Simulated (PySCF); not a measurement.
# O3Si3: levels of theory, part 3 of 4

The task, for O3Si3: compare levels of theory; the runs are relaxation and vibrations and intensities.

PySCF 2.14.0; relaxation, pbe, def2-tzvp, and further levels as typed in the inputs. The steps go on from the part before.

## (4) Relaxation: relaxation, b3lyp, def2-tzvp

Input file run.py:

```python
from pyscf import gto, dft
from pyscf.geomopt.geometric_solver import optimize
mol = gto.M(atom="mol.xyz", basis="def2-tzvp", verbose=4)
mf = dft.RKS(mol, xc="b3lyp").density_fit().run(conv_tol=1e-9)
m = optimize(mf, maxsteps=60)
print("optimised structure (A):")
for k in range(m.natm): print(m.atom_symbol(k), *(f"{x:.8f}" for x in m.atom_coords(unit="A")[k]))
```

Command:

```
$ python run.py
```

Output:

```text
[INPUT] num. atoms = 6
[INPUT] num. electrons = 66
[INPUT] charge = 0
[INPUT] spin (= nelec alpha-beta = 2S) = 0
[INPUT] symmetry False subgroup None
[INPUT] Mole.unit = angstrom
[INPUT] Symbol           X                Y                Z      unit          X                Y                Z       unit  Magmom
[INPUT]  1 Si     1.734901000000   0.039522000000  -0.024882000000 AA    3.278487743234   0.074685755895  -0.047020165431 Bohr   0.0
[INPUT]  2 O      0.847472000000   1.473488000000  -0.048382000000 AA    1.601489978237   2.784488767833  -0.091428729359 Bohr   0.0
[INPUT]  3 Si    -0.878476000000   1.469086000000   0.022480000000 AA   -1.660079047003   2.776170193433   0.042481043280 Bohr   0.0
[INPUT]  4 O     -1.722638000000  -0.032466000000   0.012934000000 AA   -3.255314031769  -0.061351848360   0.024441717695 Bohr   0.0
[INPUT]  5 Si    -0.867125000000  -1.524427000000  -0.011933000000 AA   -1.638628765763  -2.880749526892  -0.022550101844 Bohr   0.0
[INPUT]  6 O      0.848228000000  -1.507041000000   0.000594000000 AA    1.602918611188  -2.847894748491   0.001122497318 Bohr   0.0

nuclear repulsion = 395.408552560977
number of shells = 72
number of NR pGTOs = 327
number of NR cGTOs = 204
basis = def2-tzvp
ecp = {}

******** <class 'pyscf.df.df_jk.DFRKS'> ********
method = DFRKS
initial guess = minao
damping factor = 0
level_shift factor = 0
DIIS = <class 'pyscf.scf.diis.CDIIS'>
diis_start_cycle = 1
diis_space = 8
diis_damp = 0
SCF conv_tol = 1e-09
SCF conv_tol_grad = None
SCF max_cycles = 50
direct_scf = False
XC library pyscf.dft.libxc version 7.0.0
    S. Lehtola, C. Steigemann, M. J.T. Oliveira, and M. A.L. Marques.,  SoftwareX 7, 1–5 (2018)
XC functionals = b3lyp
    P. J. Stephens, F. J. Devlin, C. F. Chabalowski, and M. J. Frisch.,  J. Phys. Chem. 98, 11623 (1994)
radial grids:
    Treutler-Ahlrichs [JCP 102, 346 (1995); DOI:10.1063/1.469408] (M4) radial grids

becke partition: Becke, JCP 88, 2547 (1988); DOI:10.1063/1.454033
pruning grids: <function nwchem_prune at 0x7292abb69b20>
grids dens level: 3
symmetrized grids: False
atomic radii adjust function: <function treutler_atomic_radii_adjust at 0x7292abb6a840>
small_rho_cutoff = 0
Set gradient conv threshold to 3.16228e-05
Initial guess from minao.
tot grids = 99792
******** <class 'pyscf.df.df.DF'> ********
auxbasis = def2-tzvp-jkfit
init E= -1094.88801387585
  HOMO = -0.246419563228322  LUMO = -0.097969257448081  gap/eV = 4.03954
cycle= 1 E= -1094.09635373173  delta_E= 0.792  |g|= 1.47  |ddm|= 2.33
  HOMO = -0.169001357330646  LUMO = -0.0730860605314033  gap/eV = 2.60999
cycle= 2 E= -1092.46136220135  delta_E= 1.63  |g|= 3.12  |ddm|= 2.16
  HOMO = -0.249468431796219  LUMO = -0.0991381967068632  gap/eV = 4.09069
cycle= 3 E= -1094.47914502012  delta_E= -2.02  |g|= 0.189  |ddm|= 1.64
  HOMO = -0.238361936800604  LUMO = -0.0923797978662278  gap/eV = 3.97238
cycle= 4 E= -1094.47840030216  delta_E= 0.000745  |g|= 0.216  |ddm|= 0.237
  HOMO = -0.242625205967813  LUMO = -0.0923045548785354  gap/eV = 4.09043
cycle= 5 E= -1094.48700987114  delta_E= -0.00861  |g|= 0.0365  |ddm|= 0.11
  HOMO = -0.244026799327637  LUMO = -0.0935840477388757  gap/eV = 4.09376
cycle= 6 E= -1094.48727955233  delta_E= -0.00027  |g|= 0.006  |ddm|= 0.029
  HOMO = -0.243702795958394  LUMO = -0.0933756869720259  gap/eV = 4.09061
cycle= 7 E= -1094.4872807551  delta_E= -1.2e-06  |g|= 0.00596  |ddm|= 0.00596
  HOMO = -0.243735270080289  LUMO = -0.0933380538725564  gap/eV = 4.09252
cycle= 8 E= -1094.4872873506  delta_E= -6.6e-06  |g|= 0.000554  |ddm|= 0.003
  HOMO = -0.243789925392811  LUMO = -0.0933626083345736  gap/eV = 4.09334
cycle= 9 E= -1094.48728741371  delta_E= -6.31e-08  |g|= 9.56e-05  |ddm|= 0.000494
  HOMO = -0.243783557166571  LUMO = -0.0933706390650252  gap/eV = 4.09294
cycle= 10 E= -1094.48728741565  delta_E= -1.94e-09  |g|= 3.73e-05  |ddm|= 0.000129
  HOMO = -0.243784675476138  LUMO = -0.0933681177365265  gap/eV = 4.09304
cycle= 11 E= -1094.48728741603  delta_E= -3.84e-10  |g|= 7.93e-06  |ddm|= 4.91e-05
  HOMO = -0.243784304602389  LUMO = -0.0933682956283685  gap/eV = 4.09303
Extra cycle  E= -1094.48728741601  delta_E= 2.23e-11  |g|= 1.27e-05  |ddm|= 2.02e-05
converged SCF energy = -1094.48728741601
Create scanner for <class 'pyscf.df.grad.rks.Gradients'>
Create scanner for <class 'pyscf.df.df_jk.DFRKS'>

Geometry optimization cycle 1
Cartesian coordinates (Angstrom)
 Atom        New coordinates             dX        dY        dZ
  Si   1.734901   0.039522  -0.024882    0.000000  0.000000  0.000000
   O   0.847472   1.473488  -0.048382    0.000000  0.000000  0.000000
  Si  -0.878476   1.469086   0.022480    0.000000 -0.000000  0.000000
   O  -1.722638  -0.032466   0.012934    0.000000  0.000000  0.000000
  Si  -0.867125  -1.524427  -0.011933    0.000000  0.000000  0.000000
   O   0.848228  -1.507041   0.000594    0.000000  0.000000  0.000000

WARN: Mole.unit (angstrom) is changed to Bohr

New geometry
   1 Si     1.734901000000   0.039522000000  -0.024882000000 AA    3.278487743234   0.074685755895  -0.047020165431 Bohr
   2 O      0.847472000000   1.473488000000  -0.048382000000 AA    1.601489978237   2.784488767833  -0.091428729359 Bohr
   3 Si    -0.878476000000   1.469086000000   0.022480000000 AA   -1.660079047003   2.776170193433   0.042481043280 Bohr
   4 O     -1.722638000000  -0.032466000000   0.012934000000 AA   -3.255314031769  -0.061351848360   0.024441717695 Bohr
   5 Si    -0.867125000000  -1.524427000000  -0.011933000000 AA   -1.638628765763  -2.880749526892  -0.022550101844 Bohr
   6 O      0.848228000000  -1.507041000000   0.000594000000 AA    1.602918611188  -2.847894748491   0.001122497318 Bohr

******** <class 'pyscf.scf.hf.DFRKS_Scanner'> ********
method = DFRKS_Scanner
initial guess = minao
damping factor = 0
level_shift factor = 0
DIIS = <class 'pyscf.scf.diis.CDIIS'>
diis_start_cycle = 1
diis_space = 8
diis_damp = 0
SCF conv_tol = 1e-09
SCF conv_tol_grad = None
SCF max_cycles = 50
direct_scf = False
XC library pyscf.dft.libxc version 7.0.0
    S. Lehtola, C. Steigemann, M. J.T. Oliveira, and M. A.L. Marques.,  SoftwareX 7, 1–5 (2018)
XC functionals = b3lyp
    P. J. Stephens, F. J. Devlin, C. F. Chabalowski, and M. J. Frisch.,  J. Phys. Chem. 98, 11623 (1994)
radial grids:
    Treutler-Ahlrichs [JCP 102, 346 (1995); DOI:10.1063/1.469408] (M4) radial grids

becke partition: Becke, JCP 88, 2547 (1988); DOI:10.1063/1.454033
pruning grids: <function nwchem_prune at 0x7292abb69b20>
grids dens level: 3
symmetrized grids: False
atomic radii adjust function: <function treutler_atomic_radii_adjust at 0x7292abb6a840>
small_rho_cutoff = 0
Set gradient conv threshold to 3.16228e-05
tot grids = 99792
******** <class 'pyscf.df.df.DF'> ********
auxbasis = def2-tzvp-jkfit
init E= -1094.48728741601
  HOMO = -0.243784975827591  LUMO = -0.0933682774352211  gap/eV = 4.09305
cycle= 1 E= -1094.48728741592  delta_E= 8.73e-11  |g|= 2.42e-05  |ddm|= 2.81e-05
  HOMO = -0.243783544866922  LUMO = -0.0933682208467777  gap/eV = 4.09301
Extra cycle  E= -1094.48728741553  delta_E= 3.97e-10  |g|= 5.17e-05  |ddm|= 4.56e-05
converged SCF energy = -1094.48728741553

******** <class 'pyscf.grad.rhf.Gradients_Scanner'> for <class 'pyscf.scf.hf.DFRKS_Scanner'> ********
unit = Eh/Bohr
grid_response = False
--------------- DFRKS_Scanner gradients ---------------
         x                y                z
0 Si    -0.0279898347     0.0210133766     0.0001805949
1 O     0.0321764925     0.0431528544    -0.0012641412
2 Si     0.0203048082    -0.0258812881    -0.0004209810
3 O    -0.0594706783    -0.0057086511     0.0007231132
4 Si     0.0112723390     0.0306133505     0.0002035720
5 O     0.0235204705    -0.0632431278     0.0005992802
----------------------------------------------
cycle 1: E = -1094.48728742  dE = -1094.49  norm(grad) = 0.119974

Geometry optimization cycle 2
Cartesian coordinates (Angstrom)
 Atom        New coordinates             dX        dY        dZ
  Si   1.783796   0.019283  -0.025635    0.048895 -0.020239 -0.000753
   O   0.786818   1.374264  -0.048855   -0.060654 -0.099224 -0.000473
[... 538 lines left out ...]
cycle= 4 E= -1094.53425128372  delta_E= -2.14e-08  |g|= 0.000142  |ddm|= 0.000228
  HOMO = -0.253448985328618  LUMO = -0.0828780053113243  gap/eV = 4.64147
cycle= 5 E= -1094.53425128757  delta_E= -3.85e-09  |g|= 4.56e-05  |ddm|= 0.000109
  HOMO = -0.253449687244982  LUMO = -0.0828778404632873  gap/eV = 4.64150
cycle= 6 E= -1094.53425128799  delta_E= -4.25e-10  |g|= 1.77e-05  |ddm|= 3.98e-05
  HOMO = -0.253448499456064  LUMO = -0.0828774152341812  gap/eV = 4.64148
Extra cycle  E= -1094.53425128784  delta_E= 1.54e-10  |g|= 3.43e-05  |ddm|= 2.61e-05
converged SCF energy = -1094.53425128784

******** <class 'pyscf.grad.rhf.Gradients_Scanner'> for <class 'pyscf.scf.hf.DFRKS_Scanner'> ********
unit = Eh/Bohr
grid_response = False
--------------- DFRKS_Scanner gradients ---------------
         x                y                z
0 Si     0.0000318121    -0.0002705370    -0.0000119119
1 O    -0.0002583225     0.0001682099    -0.0000293561
2 Si     0.0002024469     0.0000944208     0.0000135695
3 O     0.0000474743    -0.0002708099     0.0000065706
4 Si    -0.0001792462     0.0001217953    -0.0000446523
5 O     0.0002162365     0.0001813790     0.0000279721
----------------------------------------------
cycle 8: E = -1094.53425129  dE = -1.64013e-06  norm(grad) = 0.000652186

Geometry optimization cycle 9
Cartesian coordinates (Angstrom)
 Atom        New coordinates             dX        dY        dZ
  Si   1.792472   0.001629  -0.028374   -0.001443 -0.000507  0.000690
   O   0.725920   1.291554  -0.017484   -0.001200 -0.000588  0.002846
  Si  -0.928786   1.537601   0.002464   -0.001572 -0.000561 -0.001282
   O  -1.512324  -0.031005   0.013399   -0.001711 -0.000335  0.000701
  Si  -0.898185  -1.587234   0.008523   -0.001428 -0.000604  0.002982
   O   0.751976  -1.308569  -0.011487   -0.001535 -0.001013 -0.000589
New geometry
   1 Si     1.792471677805   0.001628658998  -0.028373536239 AA    3.387280557091   0.003077719456  -0.053618212677 Bohr
   2 O      0.725919667954   1.291553891661  -0.017484104690 AA    1.371789360868   2.440683130355  -0.033040169397 Bohr
   3 Si    -0.928785695405   1.537600767656   0.002463717242 AA   -1.755150592730   2.905644339791   0.004655750836 Bohr
   4 O     -1.512324051572  -0.031004594276   0.013398927596 AA   -2.857878269064  -0.058590191785   0.025320303520 Bohr
   5 Si    -0.898185175850  -1.587233711268   0.008523138076 AA   -1.697323991501  -2.999437009973   0.016106396685 Bohr
   6 O      0.751975848712  -1.308569214768  -0.011486513758 AA    1.421028406353  -2.472837430949  -0.021706365129 Bohr

******** <class 'pyscf.scf.hf.DFRKS_Scanner'> ********
method = DFRKS_Scanner
initial guess = minao
damping factor = 0
level_shift factor = 0
DIIS = <class 'pyscf.scf.diis.CDIIS'>
diis_start_cycle = 1
diis_space = 8
diis_damp = 0
SCF conv_tol = 1e-09
SCF conv_tol_grad = None
SCF max_cycles = 50
direct_scf = False
XC library pyscf.dft.libxc version 7.0.0
    S. Lehtola, C. Steigemann, M. J.T. Oliveira, and M. A.L. Marques.,  SoftwareX 7, 1–5 (2018)
XC functionals = b3lyp
    P. J. Stephens, F. J. Devlin, C. F. Chabalowski, and M. J. Frisch.,  J. Phys. Chem. 98, 11623 (1994)
radial grids:
    Treutler-Ahlrichs [JCP 102, 346 (1995); DOI:10.1063/1.469408] (M4) radial grids

becke partition: Becke, JCP 88, 2547 (1988); DOI:10.1063/1.454033
pruning grids: <function nwchem_prune at 0x7292abb69b20>
grids dens level: 3
symmetrized grids: False
atomic radii adjust function: <function treutler_atomic_radii_adjust at 0x7292abb6a840>
small_rho_cutoff = 0
Set gradient conv threshold to 3.16228e-05
tot grids = 99792
******** <class 'pyscf.df.df.DF'> ********
auxbasis = def2-tzvp-jkfit
init E= -1094.53414865555
  HOMO = -0.253496651441013  LUMO = -0.0829332195377842  gap/eV = 4.64127
cycle= 1 E= -1094.5342517038  delta_E= -0.000103  |g|= 0.000638  |ddm|= 0.00569
  HOMO = -0.253442735485631  LUMO = -0.0828810273225327  gap/eV = 4.64122
cycle= 2 E= -1094.53425182728  delta_E= -1.23e-07  |g|= 0.000415  |ddm|= 0.000934
  HOMO = -0.253458611441569  LUMO = -0.0828920758092953  gap/eV = 4.64135
cycle= 3 E= -1094.53425186589  delta_E= -3.86e-08  |g|= 0.000217  |ddm|= 0.0005
  HOMO = -0.253453517362316  LUMO = -0.0828900000672196  gap/eV = 4.64127
cycle= 4 E= -1094.53425187373  delta_E= -7.84e-09  |g|= 7.79e-05  |ddm|= 0.000131
  HOMO = -0.253454646485107  LUMO = -0.0828902207638255  gap/eV = 4.64129
cycle= 5 E= -1094.53425187494  delta_E= -1.2e-09  |g|= 2.38e-05  |ddm|= 6.12e-05
  HOMO = -0.253454577732034  LUMO = -0.082890249381794  gap/eV = 4.64129
cycle= 6 E= -1094.53425187504  delta_E= -9.78e-11  |g|= 1.18e-05  |ddm|= 2.06e-05
  HOMO = -0.253454370558007  LUMO = -0.0828899836803178  gap/eV = 4.64129
Extra cycle  E= -1094.53425187496  delta_E= 7.32e-11  |g|= 2.41e-05  |ddm|= 1.72e-05
converged SCF energy = -1094.53425187496

******** <class 'pyscf.grad.rhf.Gradients_Scanner'> for <class 'pyscf.scf.hf.DFRKS_Scanner'> ********
unit = Eh/Bohr
grid_response = False
--------------- DFRKS_Scanner gradients ---------------
         x                y                z
0 Si     0.0000726316    -0.0001219346    -0.0000223933
1 O    -0.0001199719     0.0001571579     0.0000094371
2 Si     0.0001109266     0.0000724975    -0.0000174205
3 O    -0.0000328970    -0.0001530166     0.0000101307
4 Si    -0.0001131244     0.0000571829    -0.0000222738
5 O     0.0001427108     0.0000129345     0.0000040500
----------------------------------------------
cycle 9: E = -1094.53425187  dE = -5.87126e-07  norm(grad) = 0.000373366

Geometry optimization cycle 10
Cartesian coordinates (Angstrom)
 Atom        New coordinates             dX        dY        dZ
  Si   1.790870   0.001049  -0.027347   -0.001601 -0.000580  0.001026
   O   0.724544   1.290692  -0.015719   -0.001376 -0.000862  0.001765
  Si  -0.930427   1.536967   0.002344   -0.001641 -0.000634 -0.000120
   O  -1.513913  -0.031354   0.014162   -0.001589 -0.000350  0.000763
  Si  -0.899684  -1.587876   0.010657   -0.001498 -0.000643  0.002134
   O   0.750202  -1.309382  -0.011161   -0.001774 -0.000812  0.000325
New geometry
   1 Si     1.790870306233   0.001049023195  -0.027347188013 AA    3.384254403396   0.001982366536  -0.051678695622 Bohr
   2 O      0.724543938314   1.290692251523  -0.015719048233 AA    1.369189608626   2.439054866477  -0.029704696099 Bohr
   3 Si    -0.930426689256   1.536966698042   0.002343799180 AA   -1.758251621679   2.904446121877   0.004429138540 Bohr
   4 O     -1.513912831476  -0.031354498390   0.014161962364 AA   -2.860880627954  -0.059251414730   0.026762230254 Bohr
   5 Si    -0.899683669381  -1.587876471122   0.010656805837 AA   -1.700155733874  -3.000651650062   0.020138444394 Bohr
   6 O      0.750201958377  -1.309381503569  -0.011161220615 AA    1.417676239445  -2.474372434317  -0.021091650178 Bohr

******** <class 'pyscf.scf.hf.DFRKS_Scanner'> ********
method = DFRKS_Scanner
initial guess = minao
damping factor = 0
level_shift factor = 0
DIIS = <class 'pyscf.scf.diis.CDIIS'>
diis_start_cycle = 1
diis_space = 8
diis_damp = 0
SCF conv_tol = 1e-09
SCF conv_tol_grad = None
SCF max_cycles = 50
direct_scf = False
XC library pyscf.dft.libxc version 7.0.0
    S. Lehtola, C. Steigemann, M. J.T. Oliveira, and M. A.L. Marques.,  SoftwareX 7, 1–5 (2018)
XC functionals = b3lyp
    P. J. Stephens, F. J. Devlin, C. F. Chabalowski, and M. J. Frisch.,  J. Phys. Chem. 98, 11623 (1994)
radial grids:
    Treutler-Ahlrichs [JCP 102, 346 (1995); DOI:10.1063/1.469408] (M4) radial grids

becke partition: Becke, JCP 88, 2547 (1988); DOI:10.1063/1.454033
pruning grids: <function nwchem_prune at 0x7292abb69b20>
grids dens level: 3
symmetrized grids: False
atomic radii adjust function: <function treutler_atomic_radii_adjust at 0x7292abb6a840>
small_rho_cutoff = 0
Set gradient conv threshold to 3.16228e-05
tot grids = 99792
******** <class 'pyscf.df.df.DF'> ********
auxbasis = def2-tzvp-jkfit
init E= -1094.53425734329
  HOMO = -0.25345274171798  LUMO = -0.0828852196625307  gap/eV = 4.64138
cycle= 1 E= -1094.53425195992  delta_E= 5.38e-06  |g|= 0.000355  |ddm|= 0.00291
  HOMO = -0.253451499944411  LUMO = -0.0828882009556031  gap/eV = 4.64126
cycle= 2 E= -1094.53425199647  delta_E= -3.65e-08  |g|= 0.0002  |ddm|= 0.000479
  HOMO = -0.253454058384697  LUMO = -0.0828876774236965  gap/eV = 4.64135
cycle= 3 E= -1094.53425200667  delta_E= -1.02e-08  |g|= 5.97e-05  |ddm|= 0.00024
  HOMO = -0.253452731614749  LUMO = -0.0828871157857533  gap/eV = 4.64133
cycle= 4 E= -1094.53425200712  delta_E= -4.46e-10  |g|= 4.8e-05  |ddm|= 5.54e-05
  HOMO = -0.253453162163975  LUMO = -0.082887508800301  gap/eV = 4.64133
cycle= 5 E= -1094.53425200753  delta_E= -4.11e-10  |g|= 9.38e-06  |ddm|= 2.74e-05
  HOMO = -0.253453328778453  LUMO = -0.0828874319191915  gap/eV = 4.64133
Extra cycle  E= -1094.53425200749  delta_E= 4.41e-11  |g|= 1.74e-05  |ddm|= 1.79e-05
converged SCF energy = -1094.53425200749

******** <class 'pyscf.grad.rhf.Gradients_Scanner'> for <class 'pyscf.scf.hf.DFRKS_Scanner'> ********
unit = Eh/Bohr
grid_response = False
--------------- DFRKS_Scanner gradients ---------------
         x                y                z
0 Si     0.0000476495     0.0000147945    -0.0000217983
1 O     0.0000103759     0.0000568666     0.0000225007
2 Si     0.0000160752     0.0000251582    -0.0000265650
3 O    -0.0000371404    -0.0000106723     0.0000063051
4 Si    -0.0000092046    -0.0000031610    -0.0000075375
5 O     0.0000324747    -0.0000579227    -0.0000112762
----------------------------------------------
cycle 10: E = -1094.53425201  dE = -1.32523e-07  norm(grad) = 0.000120957
optimised structure (A):
Si 1.79087031 0.00104902 -0.02734719
O 0.72454394 1.29069225 -0.01571905
Si -0.93042669 1.53696670 0.00234380
O -1.51391283 -0.03135450 0.01416196
Si -0.89968367 -1.58787647 0.01065681
O 0.75020196 -1.30938150 -0.01116122
```

Run time: 2.6 min. Hardware: 2 threads of Intel Xeon Platinum 8259CL at 2.50GHz (Skylake/Cascade Lake), shared host.

(Part 3 of 4 ends here.)
